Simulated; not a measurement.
# Ti3C2: a shear that moves c along a, part 2 of 2

How does Ti3C2 answer a shear that moves c along a between +0 and +12 %? At each strain the cell is held and the atoms relax, within the symmetry that is left.

DFT PBE, scalar-relativistic, plane waves, PAW. Earlier steps stand in the parts before.

## 7. At +6.0 %

input.yaml reads:

```yaml
crystal:
  lattice:
    - [3.0724398704, 0.0, 0.0]
    - [-1.5362199352, 2.6608109793, 0.0]
    - [0.9091667508, 0.0, 15.1527791794]
  atoms:
    - { symbol: Ti, position: [0.36995122, 0.6666525956, 0.8442215214] }
    - { symbol: Ti, position: [0.7032986244, 0.3333474044, 0.3442215214] }
    - { symbol: Ti, position: [0.63004878, 0.3333474044, 0.1557784786] }
    - { symbol: Ti, position: [0.2967013756, 0.6666525956, 0.6557784786] }
    - { symbol: Ti, position: [0.0, 0.0, 0.0] }
    - { symbol: Ti, position: [0.0, 0.0, 0.5] }
    - { symbol: C, position: [0.6862670476, 0.3334790574, 0.9142749025] }
    - { symbol: C, position: [0.3527879902, 0.6665209426, 0.4142749025] }
    - { symbol: C, position: [0.6472120098, 0.3334790574, 0.5857250975] }
    - { symbol: C, position: [0.3137329524, 0.6665209426, 0.0857250975] }
basis:
  ecutwfc: 420
kpoints:
  mp_grid: { grid: [12, 12, 4] }
hamiltonian:
  xc: pbe
scf:
  occupations: { method: gaussian, width: 0.1 }
output:
  forces: true
  stress: true
  eigenvalues: true
relax:
  adjacent_minimum: "off"
  f_tol: 0.008
  max_steps: 40
```

The run is started by

```sh
$ dft run input.yaml --threads 2 --pin off --max-ram 5120MiB --backend cpu --events-out ev --progress --plain --runs-dir out
```

What it wrote (excerpt; [...] marks lines left out):

```text
Warning: output.stress: scf.convergence.dr2_threshold = 6.4e-8 eV (the default of a walk held to its f_tol) is looser than the 1e-9 eV advised for a printed stress (1e-10 eV for each atom of the cell: 10). What an SCF threshold leaves in a stress goes as its square root, and in the free [...]
Warning: RAYON_NUM_THREADS=2 ignored (pool sized by the plan → 2); use --threads N
[...]
Pseudopotentials: kind: paw
Pseudopotential: Ti, paw, valence charge 12, recommended cutoff 420 eV (normal), Ti.paw
Pseudopotential: C, paw, valence charge 4, recommended cutoff 420 eV (normal), C.paw
Functional definition: PBE
[...]
Crystal: 10 atoms, lattice volume = 123.877 Å³
Basis set: ecut = 420 eV, 2411 PW (Γ), exchange–correlation on 48×48×216 points (8 copies of the dense FFT grid, shifted against one another)
Bands: 54, of which v1, the nominal top of the filled ones, is band 44 counted from 1 (43 counted from 0)
Symmetry: 4 space group operations
Space group: C2/c (ITA 15), of the structure as read, at distance tolerance 5.0e-5 Å
k-points: 164 of 576
[...]
        1.809988       0.000000      -1.235611
  P = ⅓ Tr σ = -0.3295 GPa (-3.295 kbar)
--- Band table (eV; the first three rows and the last of 164) ---
[...]
--- Relaxed structure (5 steps of the walk, 5 accepted, 0 SCFs on fresh bases) ---
  F+E_penalty+E_count = -16008.87080613 eV   max|allowed force component| = 4.379e-4 eV/Å
  atoms:
    - { symbol: Ti, position: [0.38743481427352366, 0.6666335491823364, 0.8439819253275062] }
    - { symbol: Ti, position: [0.7208012650911874, 0.33336645081766375, 0.3439819253275061] }
    - { symbol: Ti, position: [0.6125651857264764, 0.33336645081766375, 0.15601807467249398] }
    - { symbol: Ti, position: [0.2791987349088127, 0.6666335491823364, 0.6560180746724942] }
    - { symbol: Ti, position: [-5.484688168078431e-20, 4.0747057228799916e-21, 1.4310274830104606e-21] }
    - { symbol: Ti, position: [0.0, 4.074705722880064e-21, 0.5000000000000001] }
    - { symbol: C, position: [0.695678432962228, 0.33361055883582247, 0.9141667955449502] }
    - { symbol: C, position: [0.36206787412640545, 0.6663894411641778, 0.4141667955449502] }
    - { symbol: C, position: [0.6379321258735947, 0.33361055883582247, 0.58583320445505] }
    - { symbol: C, position: [0.3043215670377722, 0.6663894411641778, 0.08583320445504998] }
```

It took 5.6 min on 2 threads of Intel Xeon at 2.50GHz (Skylake/Cascade Lake), shared host; peak memory 1 GiB.

Relaxation path:

| step | energy from step 1 (eV/cell) | largest force component (eV/Å) |
| --- | --- | --- |
| 1 | 0.0000 | 0.2462 |
| 2 | -0.0205 | 0.1282 |
| 3 | -0.0248 | 0.0524 |
| 4 | -0.0252 | 0.0188 |
| 5 | -0.0253 | 0.0004 |

Step 1 is the start.

## 8. Changed: accuracy low, ecutwfc left out

input.yaml reads:

```yaml
crystal:
  lattice:
    - [3.0724398704, 0.0, 0.0]
    - [-1.5362199352, 2.6608109793, 0.0]
    - [0.9091667508, 0.0, 15.1527791794]
  atoms:
    - { symbol: Ti, position: [0.3874348143, 0.6666335492, 0.8439819253] }
    - { symbol: Ti, position: [0.7208012651, 0.3333664508, 0.3439819253] }
    - { symbol: Ti, position: [0.6125651857, 0.3333664508, 0.1560180747] }
    - { symbol: Ti, position: [0.2791987349, 0.6666335492, 0.6560180747] }
    - { symbol: Ti, position: [0.0, 0.0, 0.0] }
    - { symbol: Ti, position: [0.0, 0.0, 0.5] }
    - { symbol: C, position: [0.695678433, 0.3336105588, 0.9141667955] }
    - { symbol: C, position: [0.3620678741, 0.6663894412, 0.4141667955] }
    - { symbol: C, position: [0.6379321259, 0.3336105588, 0.5858332045] }
    - { symbol: C, position: [0.304321567, 0.6663894412, 0.0858332045] }
kpoints:
  mp_grid: { grid: [12, 12, 4] }
hamiltonian:
  xc: pbe
scf:
  occupations: { method: gaussian, width: 0.1 }
output:
  forces: true
  eigenvalues: true
  stress: true
accuracy: low
```

The run is started by

```sh
$ dft run input.yaml --threads 2 --pin off --max-ram 5120MiB --backend cpu --events-out ev --progress --plain --runs-dir out
```

What it wrote (excerpt; [...] marks lines left out):

```text
Warning: RAYON_NUM_THREADS=2 ignored (pool sized by the plan → 2); use --threads N
[...]
[... 4 set-up lines as earlier in the session ...]
[...]
Crystal: 10 atoms, lattice volume = 123.877 Å³
Basis set: ecut = 420 eV, 2411 PW (Γ), exchange–correlation on 48×48×216 points (8 copies of the dense FFT grid, shifted against one another)
Bands: 54, of which v1, the nominal top of the filled ones, is band 44 counted from 1 (43 counted from 0)
[... 2 set-up lines as earlier in the session ...]
k-points: 164 of 576
[...]
SCF iter   1: F=—  HF=-16008.872275 eV  |F-HF|=—  |Δ(HF+E_count)|=         —  Δρ=6.02e-3  dr2=2.76e-2  ethr=1.77e-3  ⟨swp⟩=4.7  Hψ=34228  notcnv=0
[...]
SCF converged after 8 iterations
Free energy (F): -16008.870806 eV
[...]
E sigma→0 (E₀):  -16008.862914 eV
Entropy (-TS):   -0.015785 eV (-1.578 meV/atom)
Fermi energy:    13.446011 eV
[...]
--- Forces (eV/Å), atoms counted from 1 ---
  atom   1  Ti    -0.00029222     0.00006947    -0.00026730
  atom   2  Ti    -0.00029222    -0.00006947    -0.00026730
  atom   3  Ti     0.00029222    -0.00006947     0.00026730
  atom   4  Ti     0.00029222     0.00006947     0.00026730
  atom   5  Ti    -0.00000000     0.00000000     0.00000000
  atom   6  Ti     0.00000000     0.00000000     0.00000000
  atom   7  C      0.00043744    -0.00007756     0.00004796
  atom   8  C      0.00043744     0.00007756     0.00004796
[...]
--- Stress (GPa, compression-positive) ---
        0.483409       0.000000       1.809991
        0.000000      -0.236133       0.000000
        1.809991       0.000000      -1.235436
  P = ⅓ Tr σ = -0.3294 GPa (-3.294 kbar)
--- Band table (eV; the first three rows and the last of 164) ---
[...]
```

Run time: 77 s. Hardware: 2 threads of Intel Xeon at 2.50GHz (Skylake/Cascade Lake), shared host; peak memory 0.98 GiB.

```
    run     ending  energy change  pressure (GPa)  gap (eV)  force (eV/Å)  cycles     time
 step 7  converged              0            -0.3      0.00          0.00       -  5.6 min
variant  converged   0.0 meV/atom            -0.3      0.00          0.00       8     77 s
```

The changed keys (accuracy and ecutwfc) make no visible difference here (energy 0.0 meV/atom).

## 9. At +8.0 %

input.yaml reads:

```yaml
crystal:
  lattice:
    - [3.0724398704, 0.0, 0.0]
    - [-1.5362199352, 2.6608109793, 0.0]
    - [1.2122223344, 0.0, 15.1527791794]
  atoms:
    - { symbol: Ti, position: [0.3874348143, 0.6666335492, 0.8439819253] }
    - { symbol: Ti, position: [0.7208012651, 0.3333664508, 0.3439819253] }
    - { symbol: Ti, position: [0.6125651857, 0.3333664508, 0.1560180747] }
    - { symbol: Ti, position: [0.2791987349, 0.6666335492, 0.6560180747] }
    - { symbol: Ti, position: [0.0, 0.0, 0.0] }
    - { symbol: Ti, position: [0.0, 0.0, 0.5] }
    - { symbol: C, position: [0.695678433, 0.3336105588, 0.9141667955] }
    - { symbol: C, position: [0.3620678741, 0.6663894412, 0.4141667955] }
    - { symbol: C, position: [0.6379321259, 0.3336105588, 0.5858332045] }
    - { symbol: C, position: [0.304321567, 0.6663894412, 0.0858332045] }
basis:
  ecutwfc: 420
kpoints:
  mp_grid: { grid: [12, 12, 4] }
hamiltonian:
  xc: pbe
scf:
  occupations: { method: gaussian, width: 0.1 }
output:
  forces: true
  stress: true
  eigenvalues: true
relax:
  adjacent_minimum: "off"
  f_tol: 0.008
  max_steps: 40
```

The run is started by

```sh
$ dft run input.yaml --threads 2 --pin off --max-ram 5120MiB --backend cpu --events-out ev --progress --plain --runs-dir out
```

What it wrote (excerpt; [...] marks lines left out):

```text
Warning: output.stress: scf.convergence.dr2_threshold = 6.4e-8 eV (the default of a walk held to its f_tol) is looser than the 1e-9 eV advised for a printed stress (1e-10 eV for each atom of the cell: 10). What an SCF threshold leaves in a stress goes as its square root, and in the free [...]
Warning: RAYON_NUM_THREADS=2 ignored (pool sized by the plan → 2); use --threads N
[...]
[... 4 set-up lines as earlier in the session ...]
[...]
Crystal: 10 atoms, lattice volume = 123.877 Å³
Basis set: ecut = 420 eV, 2413 PW (Γ), exchange–correlation on 48×48×216 points (8 copies of the dense FFT grid, shifted against one another)
Bands: 54, of which v1, the nominal top of the filled ones, is band 44 counted from 1 (43 counted from 0)
[... 2 set-up lines as earlier in the session ...]
k-points: 164 of 576
[...]
        2.026836       0.000000      -2.036917
  P = ⅓ Tr σ = -0.5470 GPa (-5.470 kbar)
--- Band table (eV; the first three rows and the last of 164) ---
[...]
--- Relaxed structure (5 steps of the walk, 5 accepted, 0 SCFs on fresh bases) ---
  F+E_penalty+E_count = -16008.90072800 eV   max|allowed force component| = 4.429e-4 eV/Å
  atoms:
    - { symbol: Ti, position: [0.40404547472698776, 0.6665846950395597, 0.8436808463990975] }
    - { symbol: Ti, position: [0.7374607796874284, 0.33341530496044025, 0.34368084639909724] }
    - { symbol: Ti, position: [0.5959545252730122, 0.33341530496044025, 0.15631915360090287] }
    - { symbol: Ti, position: [0.26253922031257193, 0.6665846950395597, 0.6563191536009029] }
    - { symbol: Ti, position: [-3.0378281355774994e-20, -2.037352861439887e-21, 2.8620549660209083e-21] }
    - { symbol: Ti, position: [0.0, -2.037352861439887e-21, 0.5000000000000001] }
    - { symbol: C, position: [0.7046692684724313, 0.3337287649671932, 0.9140317585993436] }
    - { symbol: C, position: [0.370940503505238, 0.6662712350328069, 0.41403175859934366] }
    - { symbol: C, position: [0.629059496494762, 0.3337287649671932, 0.5859682414006566] }
    - { symbol: C, position: [0.2953307315275689, 0.6662712350328069, 0.08596824140065656] }
```

Wall time 5.7 min (2 threads of Intel Xeon at 2.50GHz (Skylake/Cascade Lake), shared host); peak memory 1 GiB.

The steps of the relaxation:

```
step  E - E(step 1) (eV/cell)  largest force component (eV/Å)
   1                   0.0000                          0.2411
   2                  -0.0196                          0.1190
   3                  -0.0230                          0.0568
   4                  -0.0235                          0.0169
   5                  -0.0236                          0.0004
```

Step 1 is the start.

## 10. Strain +12.0 %

input.yaml reads:

```yaml
crystal:
  lattice:
    - [3.0724398704, 0.0, 0.0]
    - [-1.5362199352, 2.6608109793, 0.0]
    - [1.8183335015, 0.0, 15.1527791794]
  atoms:
    - { symbol: Ti, position: [0.4040454747, 0.666584695, 0.8436808464] }
    - { symbol: Ti, position: [0.7374607797, 0.333415305, 0.3436808464] }
    - { symbol: Ti, position: [0.5959545253, 0.333415305, 0.1563191536] }
    - { symbol: Ti, position: [0.2625392203, 0.666584695, 0.6563191536] }
    - { symbol: Ti, position: [0.0, 0.0, 0.0] }
    - { symbol: Ti, position: [0.0, 0.0, 0.5] }
    - { symbol: C, position: [0.7046692685, 0.333728765, 0.9140317586] }
    - { symbol: C, position: [0.3709405035, 0.666271235, 0.4140317586] }
    - { symbol: C, position: [0.6290594965, 0.333728765, 0.5859682414] }
    - { symbol: C, position: [0.2953307315, 0.666271235, 0.0859682414] }
basis:
  ecutwfc: 420
kpoints:
  mp_grid: { grid: [12, 12, 4] }
hamiltonian:
  xc: pbe
scf:
  occupations: { method: gaussian, width: 0.1 }
output:
  forces: true
  stress: true
  eigenvalues: true
relax:
  adjacent_minimum: "off"
  f_tol: 0.008
  max_steps: 40
```

The run is started by

```sh
$ dft run input.yaml --threads 2 --pin off --max-ram 5120MiB --backend cpu --events-out ev --progress --plain --runs-dir out
```

What it wrote (excerpt; [...] marks lines left out):

```text
Warning: output.stress: scf.convergence.dr2_threshold = 6.4e-8 eV (the default of a walk held to its f_tol) is looser than the 1e-9 eV advised for a printed stress (1e-10 eV for each atom of the cell: 10). What an SCF threshold leaves in a stress goes as its square root, and in the free [...]
Warning: RAYON_NUM_THREADS=2 ignored (pool sized by the plan → 2); use --threads N
[...]
[... 4 set-up lines as earlier in the session ...]
[...]
Crystal: 10 atoms, lattice volume = 123.877 Å³
Basis set: ecut = 420 eV, 2413 PW (Γ), exchange–correlation on 48×48×216 points (8 copies of the dense FFT grid, shifted against one another)
Bands: 54, of which v1, the nominal top of the filled ones, is band 44 counted from 1 (43 counted from 0)
[... 2 set-up lines as earlier in the session ...]
k-points: 164 of 576
[...]
        1.948864      -0.000000      -3.762765
  P = ⅓ Tr σ = -0.9523 GPa (-9.523 kbar)
--- Band table (eV; the first three rows and the last of 164) ---
[...]
--- Relaxed structure (6 steps of the walk, 6 accepted, 0 SCFs on fresh bases) ---
  F+E_penalty+E_count = -16008.96371318 eV   max|allowed force component| = 2.438e-3 eV/Å
  atoms:
    - { symbol: Ti, position: [0.4350646379285749, 0.6664296002119964, 0.8429823122623329] }
    - { symbol: Ti, position: [0.7686350377165786, 0.3335703997880036, 0.34298231226233283] }
    - { symbol: Ti, position: [0.5649353620714253, 0.3335703997880036, 0.15701768773766733] }
    - { symbol: Ti, position: [0.23136496228342157, 0.6664296002119964, 0.6570176877376674] }
    - { symbol: Ti, position: [2.1455095906842677e-20, 3.619065689690414e-35, 1.1448219864083685e-20] }
    - { symbol: Ti, position: [5.551115123125783e-17, 0.0, 0.5000000000000001] }
    - { symbol: C, position: [0.7217749653882812, 0.33387932795508546, 0.9137147286835978] }
    - { symbol: C, position: [0.38789563743319555, 0.6661206720449145, 0.4137147286835979] }
    - { symbol: C, position: [0.6121043625668046, 0.33387932795508546, 0.5862852713164024] }
    - { symbol: C, position: [0.2782250346117191, 0.6661206720449145, 0.08628527131640225] }
```

Wall time 6.2 min (2 threads of Intel Xeon at 2.50GHz (Skylake/Cascade Lake), shared host); peak memory 1 GiB.

Step by step:

| step | E - E(step 1) (eV/cell) | largest force component (eV/Å) |
| --- | --- | --- |
| 1 | 0.0000 | 0.4714 |
| 2 | -0.0747 | 0.2109 |
| 3 | -0.0858 | 0.0618 |
| 4 | -0.0863 | 0.0350 |
| 5 | -0.0867 | 0.0024 |
| 6 | -0.0867 | 0.0024 |

Step 1 is the start.

## 11. Energy and stress against strain (a metal throughout)

```
strain (%)  ΔE (meV/atom)  a (Å)  b (Å)   c (Å)   σxx    σyy    σzz   σyz   σxz   σxy
      +0.0            0.0  3.072  3.072  15.153  0.02   0.02   0.02  0.00  0.00  0.00
      +2.0           -0.5  3.072  3.072  15.156  0.08  -0.01  -0.14  0.00  0.73  0.00
      +4.0           -2.1  3.072  3.072  15.165  0.24  -0.10  -0.58  0.00  1.36  0.00
      +6.0           -4.5  3.072  3.072  15.180  0.48  -0.24  -1.24  0.00  1.81  0.00
      +8.0           -7.4  3.072  3.072  15.201  0.80  -0.41  -2.04  0.00  2.03  0.00
     +12.0          -13.3  3.072  3.072  15.261  1.73  -0.82  -3.76  0.00  1.95  0.00
```

ΔE is over the unstrained cell. Stress in GPa, positive in compression, on the Cartesian axes of the input. 

## 12. Outcome

This closing draws on all 2 parts.

| quantity | value |
| --- | --- |
| largest energy gain | 13.3 meV/atom at +12.0 % |
| step 4, run with ecutrho_ratio 8, xc rpbe, ecutwfc left out (against step 3) | converged; the pressure goes from 0.0 to 3.7 GPa; the largest force goes from 0.00 to 0.14 eV/Å |
| step 6, run with ecutwfc 40.4 Ry, accuracy high (against step 5) | -1.9 meV/atom |
| step 8, run with accuracy low, ecutwfc left out (against step 7) | 0.0 meV/atom |

In words: The energy falls by 13.3 meV/atom at +12.0 %: the reference was relaxed within its own symmetry and is no minimum along this strain.
